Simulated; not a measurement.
# Sb: substituted relatives

What happens to the structure of Sb under Sb → As; Sb → N? Each swap replaces an element on all its sites; cell and atoms are relaxed again.

Program: an electronic-structure code. Level of theory: DFT r2SCAN, scalar-relativistic, plane waves, PAW. These are calculated values, not measurements.

2 further runs of the same task are left out: 2 set aside as unsound or not needed. Runs told in other sessions of the task aren't counted.

## 1. The system as given

Symmetry: Pm-3m, No. 221, cubic system. The conventional cell has a = 3.088 Å, b = 3.088 Å, c = 3.088 Å, α = 90.00°, β = 90.00°, γ = 90.00°. Sb (site symmetry m-3m) has 6 Sb at 3.09 Å in its first shell of neighbours.

Structure file:

```cif
data_structure
_symmetry_space_group_name_H-M 'Pm-3m'
_symmetry_Int_Tables_number 221
_cell_length_a 3.0875
_cell_length_b 3.0875
_cell_length_c 3.0875
_cell_angle_alpha 90.000
_cell_angle_beta 90.000
_cell_angle_gamma 90.000
_cell_volume 29.43
loop_
_atom_site_label
_atom_site_type_symbol
_atom_site_symmetry_multiplicity
_atom_site_Wyckoff_symbol
_atom_site_fract_x
_atom_site_fract_y
_atom_site_fract_z
_atom_site_occupancy
Sb1 Sb 1 a 0.00000 0.00000 0.00000 1
```

This cell was relaxed beforehand with the same method: volume 29.43 Å³/atom, gap on the mesh none (metal).

## 2. Swap Sb → As

The start of As: fractional positions of relaxed Sb, cell scaled by 0.901, a guess from tabulated radii.

## 3. Probe: one point at the start (As)

File input.yaml:

```yaml
crystal:
  lattice:
    - [2.7824440136, 0.0, 0.0]
    - [0.0, 2.7824440136, 0.0]
    - [0.0, 0.0, 2.7824440136]
  atoms:
    - { symbol: As, position: [0.0, 0.0, 0.0] }
basis:
  ecutwfc: 500
kpoints:
  mp_grid: { grid: [6, 6, 6] }
hamiltonian:
  xc: r2scan
scf:
  occupations: { method: gaussian, width: 0.1 }
output:
  forces: true
  stress: true
  eigenvalues: true
```

Launch:

```
$ dft run input.yaml --threads 1 --pin off --max-ram 2560MiB --backend cpu --events-out ev --progress --plain --runs-dir out
```

Standard output, shortened:

```text
[...]
SCF converged after 6 iterations
Free energy (F): -4864.420837 eV
[...]
E sigma→0 (E₀):  -4864.418165 eV
Entropy (-TS):   -0.005345 eV (-5.345 meV/atom)
Fermi energy:    10.454347 eV
[...]
--- Forces (eV/Å), atoms counted from 1 ---
  atom   1  As    -0.00000000    -0.00000000     0.00000000
[...]
--- Stress (GPa, compression-positive) ---
       -4.207819       0.000000       0.000000
        0.000000      -4.207819       0.000000
        0.000000       0.000000      -4.207819
  P = ⅓ Tr σ = -4.2078 GPa (-42.078 kbar)
--- Band table (eV; the first three rows and the last of 20) ---
  k-point 0: bands = ["-26.5783", "-26.5783", "-26.4911", "-26.4911", "-26.4911", "-4.7627", "14.1642", "14.1642", "14.1642", "19.0885", "19.0885", "20.9788"]
[...]
```

Wall time 0.61 s (1 thread of AMD EPYC 9R45 (Zen 5), shared host); peak memory 0.38 GiB.

From the probe: pressure -4.2 GPa, largest force 0.00 eV/Å, gap on this mesh none (metal). The gap decides the next run's mesh: 16×16×16 points.

## 4. Full relaxation (As)

input.yaml: that of step 3 with these lines changed.

```diff
@@ -10,3 +10,3 @@
 kpoints:
-  mp_grid: { grid: [6, 6, 6] }
+  mp_grid: { grid: [16, 16, 16] }
 hamiltonian:
@@ -19 +19,6 @@
   eigenvalues: true
+relax:
+  adjacent_minimum: "off"
+  f_tol: 0.01
+  max_steps: 60
+  cell: { stress_tol: 0.1 }
```

Launch:

```
$ dft run input.yaml --threads 1 --pin off --max-ram 2560MiB --backend cpu --events-out ev --progress --plain --runs-dir out
```

Standard output:

```text
Warning: RAYON_NUM_THREADS=1 ignored (pool sized by the plan → 1); use --threads N
Engine: dft, x86_64-unknown-linux-gnu
Pseudopotentials: kind: paw
Pseudopotential: As, paw, valence charge 15, recommended cutoff 500 eV (meta_gga), As.paw
Functional definition: r2SCAN
  parameter k0 = 0.174
  parameter k1 = 0.065
  parameter a1 = 4.9479
  exchange = r2scan_x(k0 = k0, k1 = k1, a1 = a1)
  correlation = r2scan_c
Crystal: 1 atoms, lattice volume = 21.542 Å³
Basis set: ecut = 500 eV, 515 PW (Γ), exchange–correlation on 96×96×96 points (64 copies of the dense FFT grid, shifted against one another)
Bands: 12, of which v1, the nominal top of the filled ones, is band 8 counted from 1 (7 counted from 0)
Symmetry: 48 space group operations
Space group: Pm-3m (ITA 221), of the structure as read, at distance tolerance 2.8e-5 Å
k-points: 165 of 4096
Non-local potential: As, projectors of the file, l = 0: 2, l = 1: 2, l = 2: 3, l = 3: 1
PAW form: soft (Blöchl's): semilocal exchange-correlation on the pseudo side does not see the compensation charge
PAW frozen core: As, regenerated for the run's functional (the file was generated under x = pbe(κ = 0.804, μ = 0.2195149727645171), c = pbe(β = 0.06672455060314922))
PAW one-centre angular grid: As, 590 points (default); XC on 160 Gauss nodes
Initial density: superposition of atomic densities (neutral atoms: chi_scale 0, normalization atom), corrected by the library's trained network
Initial wavefunctions: pseudopotential atomic-orbital guess
Functional: x = r2scan, c = r2scan; τ floored in thin density (d = 2e-4 eV/Å³)
SCF iter   1: F=—  HF=-4864.377617 eV  |F-HF|=—  |Δ(HF+E_count)|=         —  Δρ=2.76e-3  dr2=1.03e-3  dr2_τ=4.78e-4  ethr=1.77e-3  ⟨swp⟩=5.1  Hψ=11928  notcnv=0
preconditioner: auto → none  [metal: Δε(μ)=0.081 eV  Ē_g=15.267 eV  σ=0.100 eV  W_gap=0.43  n_scr=6 (ndim 8)  ℏωp=17.9 eV  f_vac=0.004  D(μ)=0.32/eV (n_scr^D=0)  sad-step TF]
SCF iter   2: F=—  HF=-4864.383258 eV  |F-HF|=—  |Δ(HF+E_count)|=   5.64e-3  Δρ=1.81e-3  dr2=5.69e-4  dr2_τ=8.74e-6  ethr=6.88e-6  ⟨swp⟩=2.0  Hψ=5203  notcnv=0  defer=72
SCF iter   3: F=—  HF=-4864.383501 eV  |F-HF|=—  |Δ(HF+E_count)|=   2.43e-4  Δρ=8.00e-4  dr2=1.05e-4  dr2_τ=2.29e-6  ethr=3.79e-6  ⟨swp⟩=1.3  Hψ=2067  notcnv=0  defer=72
SCF iter   4: F=—  HF=-4864.383561 eV  |F-HF|=—  |Δ(HF+E_count)|=   5.93e-5  Δρ=3.67e-5  dr2=1.27e-7  dr2_τ=9.16e-9  ethr=6.98e-7  ⟨swp⟩=2.0  Hψ=2320  notcnv=0  defer=72
SCF iter   5: F=—  HF=-4864.383560 eV  |F-HF|=—  |Δ(HF+E_count)|=   2.25e-7  Δρ=5.22e-6  dr2=4.71e-9  dr2_τ=1.40e-10  ethr=8.47e-10  ⟨swp⟩=2.0  Hψ=3153  notcnv=0  defer=72
SCF iter   6: F=-4864.383560 eV  HF=-4864.383560 eV  |F-HF|=2.00e-11  |Δ(HF+E_count)|=  5.09e-11  Δρ=3.47e-7  dr2=3.27e-11  dr2_τ=1.28e-12  ethr=3.14e-11  ⟨swp⟩=2.8  Hψ=6843  notcnv=0
SCF 1 converged in 6 iterations: F = -4864.383560 eV  dr2 = 3.27e-11
relax step   1: F+E_penalty+E_count = -4864.38356030 eV  Δ(F+E_penalty+E_count) = +0.000e0 eV  max|allowed force component| = 0.000e0 eV/Å  Δτ_max = 0.0000 Å  P = -6.201 GPa  Ω = 21.542 Å³  (6 SCF iters, dr2 threshold 1.00e-7 eV, accepted)
Crystal: 1 atoms, lattice volume = 18.769 Å³
Basis set: ecut = 500 eV, 461 PW (Γ), exchange–correlation on 96×96×96 points (64 copies of the dense FFT grid, shifted against one another)
Initial density: handed on by an earlier stage of this run
Initial wavefunctions: those handed on with the density
iter 1 solved again at ethr=1.95e-5 eV; its pass at ethr=3.10e-3 eV (dr2=2.92e-3 eV) is discarded
SCF iter   1: F=—  HF=-4864.355496 eV  |F-HF|=—  |Δ(HF+E_count)|=         —  Δρ=3.61e-3  dr2=2.93e-3  dr2_τ=1.22e-2  ethr=1.95e-5  ⟨swp⟩=1.0  Hψ=15036  notcnv=0
preconditioner: auto → none  [metal: Δε(μ)=0.092 eV  Ē_g=16.400 eV  σ=0.100 eV  W_gap=0.44  n_scr=6 (ndim 8)  ℏωp=19.2 eV  f_vac=0.000  D(μ)=0.18/eV (n_scr^D=0)]
SCF iter   2: F=—  HF=-4864.403953 eV  |F-HF|=—  |Δ(HF+E_count)|=   4.85e-2  Δρ=2.79e-3  dr2=1.42e-3  dr2_τ=1.26e-5  ethr=1.95e-5  ⟨swp⟩=2.3  Hψ=3862  notcnv=0
SCF iter   3: F=—  HF=-4864.404671 eV  |F-HF|=—  |Δ(HF+E_count)|=   7.18e-4  Δρ=3.60e-4  dr2=1.31e-5  dr2_τ=1.07e-6  ethr=9.45e-6  ⟨swp⟩=3.0  Hψ=3283  notcnv=0
SCF iter   4: F=—  HF=-4864.404598 eV  |F-HF|=—  |Δ(HF+E_count)|=   7.28e-5  Δρ=2.85e-4  dr2=1.60e-5  dr2_τ=2.15e-7  ethr=8.74e-8  ⟨swp⟩=2.0  Hψ=3224  notcnv=0
SCF iter   5: F=-4864.404606 eV  HF=-4864.404605 eV  |F-HF|=1.24e-7  |Δ(HF+E_count)|=   7.73e-6  Δρ=2.82e-5  dr2=6.84e-8  dr2_τ=1.46e-9  ethr=6.67e-10  ⟨swp⟩=4.0  Hψ=10305  notcnv=0
SCF 2 converged in 5 iterations: F = -4864.404606 eV  dr2 = 6.84e-8
relax step   2: F+E_penalty+E_count = -4864.40460558 eV  Δ(F+E_penalty+E_count) = -2.105e-2 eV  max|allowed force component| = 0.000e0 eV/Å  Δτ_max = 0.0000 Å  P = +5.286 GPa  Ω = 18.769 Å³  energy of the carried Pulay correction = +3.504e-4 eV  (5 SCF iters, dr2 threshold 1.00e-7 eV, accepted)
Crystal: 1 atoms, lattice volume = 19.950 Å³
Basis set: ecut = 500 eV, 485 PW (Γ), exchange–correlation on 96×96×96 points (64 copies of the dense FFT grid, shifted against one another)
iter 1 solved again at ethr=4.91e-6 eV; its pass at ethr=3.10e-3 eV (dr2=7.36e-4 eV) is discarded
SCF iter   1: F=—  HF=-4864.404935 eV  |F-HF|=—  |Δ(HF+E_count)|=         —  Δρ=1.75e-3  dr2=7.32e-4  dr2_τ=2.73e-3  ethr=4.91e-6  ⟨swp⟩=1.4  Hψ=14385  notcnv=0
preconditioner: auto → none  [metal: Δε(μ)=0.039 eV  Ē_g=15.773 eV  σ=0.100 eV  W_gap=0.21  n_scr=6 (ndim 8)  ℏωp=18.6 eV  f_vac=0.007  D(μ)=0.23/eV (n_scr^D=0)]
SCF iter   2: F=—  HF=-4864.420030 eV  |F-HF|=—  |Δ(HF+E_count)|=   1.51e-2  Δρ=1.28e-3  dr2=3.50e-4  dr2_τ=2.73e-6  ethr=4.88e-6  ⟨swp⟩=2.0  Hψ=3826  notcnv=0
SCF iter   3: F=—  HF=-4864.420157 eV  |F-HF|=—  |Δ(HF+E_count)|=   1.27e-4  Δρ=3.29e-4  dr2=1.39e-5  dr2_τ=5.98e-7  ethr=2.34e-6  ⟨swp⟩=3.0  Hψ=3236  notcnv=0
SCF iter   4: F=—  HF=-4864.420138 eV  |F-HF|=—  |Δ(HF+E_count)|=   1.92e-5  Δρ=1.64e-4  dr2=5.83e-6  dr2_τ=6.84e-8  ethr=9.28e-8  ⟨swp⟩=2.0  Hψ=3218  notcnv=0
SCF iter   5: F=—  HF=-4864.420139 eV  |F-HF|=—  |Δ(HF+E_count)|=   7.01e-7  Δρ=3.17e-5  dr2=1.13e-7  dr2_τ=2.81e-9  ethr=3.89e-8  ⟨swp⟩=1.9  Hψ=2214  notcnv=0
SCF iter   6: F=-4864.420139 eV  HF=-4864.420139 eV  |F-HF|=3.55e-9  |Δ(HF+E_count)|=   8.26e-8  Δρ=7.98e-6  dr2=1.22e-8  dr2_τ=1.48e-10  ethr=6.67e-10  ⟨swp⟩=4.4  Hψ=7930  notcnv=0
SCF 3 converged in 6 iterations: F = -4864.420139 eV  dr2 = 1.22e-8
relax step   3: F+E_penalty+E_count = -4864.42013875 eV  Δ(F+E_penalty+E_count) = -1.553e-2 eV  max|allowed force component| = 0.000e0 eV/Å  Δτ_max = 0.0000 Å  P = -0.706 GPa  Ω = 19.950 Å³  energy of the carried Pulay correction = +1.953e-4 eV  (6 SCF iters, dr2 threshold 1.00e-7 eV, accepted)
Crystal: 1 atoms, lattice volume = 19.803 Å³
iter 1 solved again at ethr=7.40e-8 eV; its pass at ethr=3.10e-3 eV (dr2=1.11e-5 eV) is discarded
SCF iter   1: F=—  HF=-4864.420313 eV  |F-HF|=—  |Δ(HF+E_count)|=         —  Δρ=2.06e-4  dr2=1.01e-5  dr2_τ=3.75e-5  ethr=7.40e-8  ⟨swp⟩=2.0  Hψ=14102  notcnv=0
preconditioner: auto → none  [metal: Δε(μ)=0.053 eV  Ē_g=15.891 eV  σ=0.100 eV  W_gap=0.28  n_scr=6 (ndim 8)  ℏωp=18.7 eV  f_vac=0.002  D(μ)=0.22/eV (n_scr^D=0)]
SCF iter   2: F=—  HF=-4864.420512 eV  |F-HF|=—  |Δ(HF+E_count)|=   1.99e-4  Δρ=1.56e-4  dr2=5.04e-6  dr2_τ=4.03e-8  ethr=6.74e-8  ⟨swp⟩=2.2  Hψ=3113  notcnv=0
SCF iter   3: F=—  HF=-4864.420514 eV  |F-HF|=—  |Δ(HF+E_count)|=   2.09e-6  Δρ=4.03e-5  dr2=2.18e-7  dr2_τ=7.51e-9  ethr=3.36e-8  ⟨swp⟩=3.0  Hψ=3229  notcnv=0
SCF iter   4: F=-4864.420513 eV  HF=-4864.420513 eV  |F-HF|=1.86e-8  |Δ(HF+E_count)|=   3.11e-7  Δρ=2.06e-5  dr2=9.45e-8  dr2_τ=9.30e-10  ethr=6.67e-10  ⟨swp⟩=5.0  Hψ=9096  notcnv=0
SCF 4 converged in 4 iterations: F = -4864.420513 eV  dr2 = 9.45e-8
relax step   4: F+E_penalty+E_count = -4864.42051343 eV  Δ(F+E_penalty+E_count) = -3.747e-4 eV  max|allowed force component| = 0.000e0 eV/Å  Δτ_max = 0.0000 Å  P = -0.067 GPa  Ω = 19.803 Å³  energy of the carried Pulay correction = +2.141e-4 eV  (4 SCF iters, dr2 threshold 1.00e-7 eV, accepted)
Basis set: ecut = 500 eV, 485 PW (Γ), exchange–correlation on 80×80×80 points (64 copies of the dense FFT grid, shifted against one another)
Initial wavefunctions: pseudopotential atomic-orbital guess (no wavefunctions were taken with the density)
iter 1 solved again at ethr=5.28e-9 eV; its pass at ethr=3.10e-3 eV (dr2=7.93e-7 eV) is discarded
SCF iter   1: F=—  HF=-4864.420304 eV  |F-HF|=—  |Δ(HF+E_count)|=         —  Δρ=4.08e-5  dr2=1.22e-7  dr2_τ=1.49e-7  ethr=5.28e-9  ⟨swp⟩=2.8  Hψ=16831  notcnv=0
preconditioner: auto → none  [metal: Δε(μ)=0.055 eV  Ē_g=15.886 eV  σ=0.100 eV  W_gap=0.30  n_scr=6 (ndim 8)  ℏωp=18.7 eV  f_vac=0.002  D(μ)=0.22/eV (n_scr^D=0)]
SCF iter   2: F=—  HF=-4864.420305 eV  |F-HF|=—  |Δ(HF+E_count)|=   3.17e-7  Δρ=2.06e-5  dr2=2.63e-8  dr2_τ=2.69e-9  ethr=8.16e-10  ⟨swp⟩=2.0  Hψ=3213  notcnv=0
SCF iter   3: F=—  HF=-4864.420305 eV  |F-HF|=—  |Δ(HF+E_count)|=   8.69e-8  Δρ=4.72e-6  dr2=8.51e-10  dr2_τ=1.77e-10  ethr=1.75e-10  ⟨swp⟩=2.0  Hψ=2393  notcnv=0
SCF iter   4: F=-4864.420305 eV  HF=-4864.420305 eV  |F-HF|=1.75e-10  |Δ(HF+E_count)|=   6.00e-9  Δρ=8.54e-7  dr2=3.32e-11  dr2_τ=5.50e-12  ethr=1.00e-12  ⟨swp⟩=2.5  Hψ=7183  notcnv=0
SCF 5 converged in 4 iterations: F = -4864.420305 eV  dr2 = 3.32e-11
relax step   5: F+E_penalty+E_count = -4864.42030461 eV  Δ(F+E_penalty+E_count) = +2.088e-4 eV  max|allowed force component| = 0.000e0 eV/Å  Δτ_max = 0.0000 Å  P = -0.066 GPa  Ω = 19.803 Å³  stress off target by 6.58e-2 GPa  SCF on the basis re-selected at this cell (its energy is not comparable with the rows above)  (4 SCF iters)
basis re-selected at this cell: Δ(F+E_penalty+E_count) = +2.088e-4 eV, ΔP = +0.001 GPa vs the last step (what re-selecting the basis moved, of the pressure what is left beyond the Pulay correction that the steps carried, after the strain that the cell walked since its last selection, with what the two solves' SCF thresholds leave and, on support functions, any second-order correction that the steps lacked; it is no measure of the basis error at this ecutwfc). The dense FFT grid was sized anew with the basis: this SCF ran on 20×20×20 points, the steps before it on 24×24×24, so part of this shift can come from that change (see relax.cell in the input reference). This SCF's stress stands 6.58e-2 GPa from its target on what of the cell is left free (relax.cell.stress_tol is 1.00e-1 GPa) and its largest allowed force component is 0.00e0 eV/Å (relax.f_tol is 1.00e-2 eV/Å): within both
SCF converged after 4 iterations
Free energy (F): -4864.420305 eV
Harris-Foulkes:  -4864.420305 eV  (|F-HF|=1.75e-10)
Internal energy: -4864.419208 eV  (E = F + TS)
E sigma→0 (E₀):  -4864.419757 eV
Entropy (-TS):   -0.001096 eV (-1.096 meV/atom)
Fermi energy:    11.550594 eV
--- Per-component energies (eV) ---
  E_band       = -227.112153
  E_kinetic    = 102.510541
  E_local      = -1549.867665  (includes V_loc(G=0)·N_el)
  E_nonlocal   = -670.066562
  E_hartree    = 874.838589
  E_xc         = -74.177958
  E_vxc        = -84.544488  (∫ρ·V_xc dr)
  E_paw        = -1847.321932  (= ΣΔE_a)
  E_vpaw       = 220.677920  (= ΣTr[D̂ρ^β])
  E_aug_tail   = -0.000006  (compensation charges beyond the density's cutoff)
  E_vtau       = 4.500928  (kinetic-family band-sum trace: ∫τ·v_τ [+ j·A + Jᵃ·Aᵃ] dr)
  E_ewald      = -1698.876808
  E_core_change = -1.457408  (= ΣΔE_core)
  E_smearing   = -0.001096  (= −TS)
  E_closure    = 0.000000  (closes the sum)
  Σ components = -4864.420305   (vs F -4864.420305, Δ=0.00e0)
--- Forces (eV/Å), atoms counted from 1 ---
  atom   1  As    -0.00000000     0.00000000     0.00000000
  max |Σ_I F_I| component: 6.98e-32 eV/Å
--- Stress (GPa, compression-positive) ---
       -0.065761      -0.000000      -0.000000
       -0.000000      -0.065761       0.000000
       -0.000000       0.000000      -0.065761
  P = ⅓ Tr σ = -0.0658 GPa (-0.658 kbar)
--- Band table (eV; the first three rows and the last of 165) ---
  k-point 0: bands = ["-25.3250", "-25.3250", "-25.2090", "-25.2090", "-25.2090", "-4.1383", "15.8767", "15.8767", "15.8767", "20.5471", "20.5471", "23.1497"]
  k-point 1: bands = ["-25.3248", "-25.3212", "-25.2101", "-25.2101", "-25.2089", "-4.0627", "14.8679", "15.9438", "15.9438", "20.6152", "21.3560", "23.5602"]
  k-point 2: bands = ["-25.3243", "-25.3105", "-25.2133", "-25.2133", "-25.2087", "-3.8371", "12.9576", "16.1414", "16.1414", "20.8176", "22.2883", "25.1565"]
  k-point 164: bands = ["-25.2703", "-25.2703", "-25.2703", "-25.1670", "-25.1670", "6.6010", "9.5052", "9.5052", "9.5052", "17.9498", "17.9498", "17.9498"]
--- Relaxed structure (4 steps of the walk, 4 accepted, 1 SCFs on fresh bases) ---
  F+E_penalty+E_count = -4864.42030461 eV   max|allowed force component| = 0.000e0 eV/Å   (the final SCF, on the basis selected at the relaxed cell)
  cell:  # Å, volume = 19.8035 Å³
    - [2.7054985585883324, -5.135813185032629e-34, -2.5679065925163143e-34]
    - [1.5407439555097887e-33, 2.7054985585883324, 0.0]
    - [-2.5679065925163143e-34, 0.0, 2.7054985585883324]
  atoms:
    - { symbol: As, position: [0.0, 0.0, 0.0] }
```

It took 10 s on 1 thread of AMD EPYC 9R45 (Zen 5), shared host; peak memory 0.5 GiB.

Step by step:

| step | E - E(step 1) (eV/cell) | largest force component (eV/Å) | pressure (GPa) | volume (Å³) |
| --- | --- | --- | --- | --- |
| 1 | 0.0000 | 0.0000 | -6.20 | 21.54 |
| 2 | -0.0210 | 0.0000 | 5.29 | 18.77 |
| 3 | -0.0366 | 0.0000 | -0.71 | 19.95 |
| 4 | -0.0370 | 0.0000 | -0.07 | 19.80 |
| 5 | -0.0367 | 0.0000 | -0.07 | 19.80 |

Step 1 is the start. Step 5 repeats the geometry before it on a plane-wave basis chosen anew for that cell, so its energy need not be comparable with the rows above.

|  | before | after | change |
| --- | --- | --- | --- |
| a (Å) | 2.782 | 2.705 | -2.8 % |
| b (Å) | 2.782 | 2.705 | -2.8 % |
| c (Å) | 2.782 | 2.705 | -2.8 % |
| volume (Å³/atom) | 21.54 | 19.80 | -8.1 % |
| shortest distance (Å) | 2.782 | 2.705 | -2.8 % |
| space group (0.01 Å) | Pm-3m | Pm-3m | same |

Forces and stress were held to the start's 48 operations: a distortion of lower symmetry was not tested.

## 5. Relaxation repeated from the new cell (As)

input.yaml: that of step 4 with these lines changed.

```diff
@@ -2,5 +2,5 @@
   lattice:
-    - [2.7824440136, 0.0, 0.0]
-    - [0.0, 2.7824440136, 0.0]
-    - [0.0, 0.0, 2.7824440136]
+    - [2.7054985586, 0.0, 0.0]
+    - [0.0, 2.7054985586, 0.0]
+    - [0.0, 0.0, 2.7054985586]
   atoms:
@@ -19,2 +19,6 @@
   eigenvalues: true
+  write_density: true
+  write_potential: true
+  elf: true
+  volumetric_format: npy
 relax:
```

Launch:

```
$ dft run input.yaml --threads 1 --pin off --max-ram 2560MiB --backend cpu --events-out ev --progress --plain --runs-dir out
```

Standard output, shortened:

```text
Warning: RAYON_NUM_THREADS=1 ignored (pool sized by the plan → 1); use --threads N
[...]
[... 3 set-up lines as earlier in the session ...]
[...]
Crystal: 1 atoms, lattice volume = 19.803 Å³
Basis set: ecut = 500 eV, 485 PW (Γ), exchange–correlation on 80×80×80 points (64 copies of the dense FFT grid, shifted against one another)
[...]
  k-point 0: bands = ["-25.3250", "-25.3250", "-25.2090", "-25.2090", "-25.2090", "-4.1383", "15.8767", "15.8767", "15.8767", "20.5471", "20.5471", "23.1497"]
[...]
--- Relaxed structure (1 steps of the walk, 1 accepted, 1 SCFs on fresh bases) ---
  F+E_penalty+E_count = -4864.42030461 eV   max|allowed force component| = 0.000e0 eV/Å   (the final SCF, on the basis selected at the relaxed cell)
  cell:  # Å, volume = 19.8035 Å³
    - [2.7054985586, 0.0, 0.0]
    - [0.0, 2.7054985586, 0.0]
    - [0.0, 0.0, 2.7054985586]
  atoms:
    - { symbol: As, position: [0.0, 0.0, 0.0] }
```

It took 3.8 s on 1 thread of AMD EPYC 9R45 (Zen 5), shared host; peak memory 0.44 GiB.

Step by step:

```csv
step,E - E(step 1) (eV/cell),largest force component (eV/Å),pressure (GPa),volume (Å³)
1,0.0000,0.0000,-0.07,19.80
2,0.0000,0.0000,-0.07,19.80
```

Step 1 is the start. Step 2 repeats the geometry before it on a plane-wave basis chosen anew for that cell, so its energy need not be comparable with the rows above.

|  | before | after | change |
| --- | --- | --- | --- |
| a (Å) | 2.705 | 2.705 | 0.0 % |
| b (Å) | 2.705 | 2.705 | 0.0 % |
| c (Å) | 2.705 | 2.705 | 0.0 % |
| volume (Å³/atom) | 19.80 | 19.80 | 0.0 % |
| shortest distance (Å) | 2.705 | 2.705 | 0.0 % |
| space group (0.01 Å) | Pm-3m | Pm-3m | same |

Forces and stress were held to the start's 48 operations: a distortion of lower symmetry was not tested.

Density in a lattice plane of the grid's cell (edges 2.71 and 2.71 Å, at 0.000 of the third edge), which holds As.

Ten even steps from '0' (0.09 e/Å³) to '9' (33.88 e/Å³):
```
875321000000000000012357
554210000000000000001245
322100000000000000000122
111000000000000000000011
000000000000000000000000
000000000000000000000000
000000000000000000000000
000000000000000000000000
000000000000000000000000
000000000000000000000000
000000000000000000000000
000000000000000000000000
000000000000000000000000
000000000000000000000000
000000000000000000000000
111000000000000000000011
322100000000000000000122
554210000000000000001245
875321000000000000012357
986421000000000000012468
```
Columns run along the first of these edges and rows up along the second, over one cell in 24 and 20 even steps from the bottom left corner. Atoms in the plane (fractional): As at (0.00, 0.00).

ELF in the same plane.

Values, 12 rows by 12 columns:
```
0.24 0.24 0.40 0.59 0.64 0.62 0.60 0.62 0.64 0.59 0.40 0.24
0.34 0.40 0.53 0.62 0.62 0.56 0.51 0.56 0.62 0.62 0.53 0.40
0.57 0.59 0.62 0.61 0.56 0.45 0.38 0.45 0.56 0.61 0.62 0.59
0.65 0.64 0.62 0.56 0.44 0.30 0.22 0.30 0.44 0.56 0.62 0.64
0.64 0.62 0.56 0.45 0.30 0.17 0.12 0.17 0.30 0.45 0.56 0.62
0.62 0.60 0.51 0.38 0.22 0.12 0.08 0.12 0.22 0.38 0.51 0.60
0.64 0.62 0.56 0.45 0.30 0.17 0.12 0.17 0.30 0.45 0.56 0.62
0.65 0.64 0.62 0.56 0.44 0.30 0.22 0.30 0.44 0.56 0.62 0.64
0.57 0.59 0.62 0.61 0.56 0.45 0.38 0.45 0.56 0.61 0.62 0.59
0.34 0.40 0.53 0.62 0.62 0.56 0.51 0.56 0.62 0.62 0.53 0.40
0.24 0.24 0.40 0.59 0.64 0.62 0.60 0.62 0.64 0.59 0.40 0.24
0.43 0.24 0.34 0.57 0.65 0.64 0.62 0.64 0.65 0.57 0.34 0.24
```
Columns run along the first of these edges and rows up along the second, over one cell in 12 and 12 even steps from the bottom left corner. Atoms in the plane (fractional): As at (0.00, 0.00).

Both are smooth fields of the valence electrons: close to the nuclei they are not physical.

The highest ELF values outside the cores: 0.66 in the shell around As, 1.0 Å from As.

## 6. The substitution Sb → N

The start of N: fractional positions of relaxed Sb, cell scaled by 0.652, a guess from tabulated radii.

[end of part 1 of 3]
